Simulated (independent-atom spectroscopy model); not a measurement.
# Hf4Co4Si7: what X-rays and electrons would show

Aim: from the formula and density of Hf4Co4Si7, work out its electron mean free paths, its core-loss edges and its attenuation of X-rays.

The numbers are computed with independent-atom spectroscopy model (version 2): independent atoms, textbook formulas over atomic cross sections; no chemical shifts or fine structure; level and line energies, yields and scattering factors come from tables.

## (1) Composition and density

```
formula          : Hf4Co4Si7
density          : 9.337 g/cm³ (from a DFT-relaxed cell)
molar mass       : 1146.29 g/mol
atoms per volume : 73.6 per nm³
```

```csv
element,atoms (%),mass (%)
Hf,26.7,62.3
Co,26.7,20.6
Si,46.7,17.2
```

## (2) Electron mean free paths

Model: electron mean free paths: inelastic by TPP-2M with the stated gap parameter, elastic and transport from Dirac partial-wave cross sections of free atoms, attenuation length as the inelastic path times 1 - 0.738 albedo.

Settings:

```json
{
  "elements": ["Hf", "Co", "Si"],
  "counts": [4, 4, 7],
  "density": 9.337,
  "electron_energy": [500.0, 639.0, 1200.0, 1600.0, 2000.0, 3000.0, 5000.0, 10000.0],
  "valence_electrons": 80,
  "tpp_gap_parameter": 0.0
}
```

Units: density in g/cm³, electron_energy in eV, tpp_gap_parameter in eV.

## (3) Energy-loss signals

Model: core-loss signal of a thin specimen = atoms x partial cross section (first Born, Dirac-Hartree-Slater continuum), each subshell from its own tabulated edge; single scattering, no white lines; K, p, d and f edges from 35 to 3200 eV, the lower partner alone where a pair is split widely.

Settings:

```json
{
  "elements": ["Hf", "Co", "Si"],
  "counts": [4, 4, 7],
  "density": 9.337,
  "beam_energy": 80,
  "collection_angle": 20,
  "window": 200
}
```

Units: density in g/cm³, beam_energy in keV, collection_angle in mrad, window in eV.

## (4) Mass attenuation

Model: mass attenuation by the mixture rule over the Elam, Ravel and Sieber tables (photoabsorption, coherent and incoherent scattering); narrow-beam half-value layer.

Settings:

```json
{
  "elements": ["Hf", "Co", "Si"],
  "counts": [4, 4, 7],
  "density": 9.337,
  "photon_energy": [8.048, 15, 40, 59.54, 64.9, 80, 150, 238.0, 241.0, 300]
}
```

Units: density in g/cm³, photon_energy in keV.

**Question.** What will these runs give? Wanted: free-electron plasmon energy; strongest loss edge.

**Answer**, as computed:

```
                               quantity                value
              inelastic path at 1200 eV              1.93 nm
               attenuation length there              1.54 nm
           free-electron plasmon energy              23.2 eV
                    strongest loss edge     Si L23, 99.20 eV
half-value layer at 8.048 and 300.0 keV  0.00429 and 3.21 mm
```

What this shows: At 1200 eV, 95 % of a signal at normal exit comes from the top 4.6 nm (three attenuation lengths). Above that the inelastic path grows about as energy to the power 0.81. In the loss spectrum the strongest is Si L23 at 99.20 eV; Si gives 60 % of the summed signal with 47 % of the atoms. Hf O2 and Co M23 lie only 21 eV apart and may overlap. Up to 300.0 keV absorption outweighs Compton scattering. μ/ρ rises across an edge between 64.9 and 80 keV. Bonding is absent from the model, so shifts and fine structure near edges are missing.
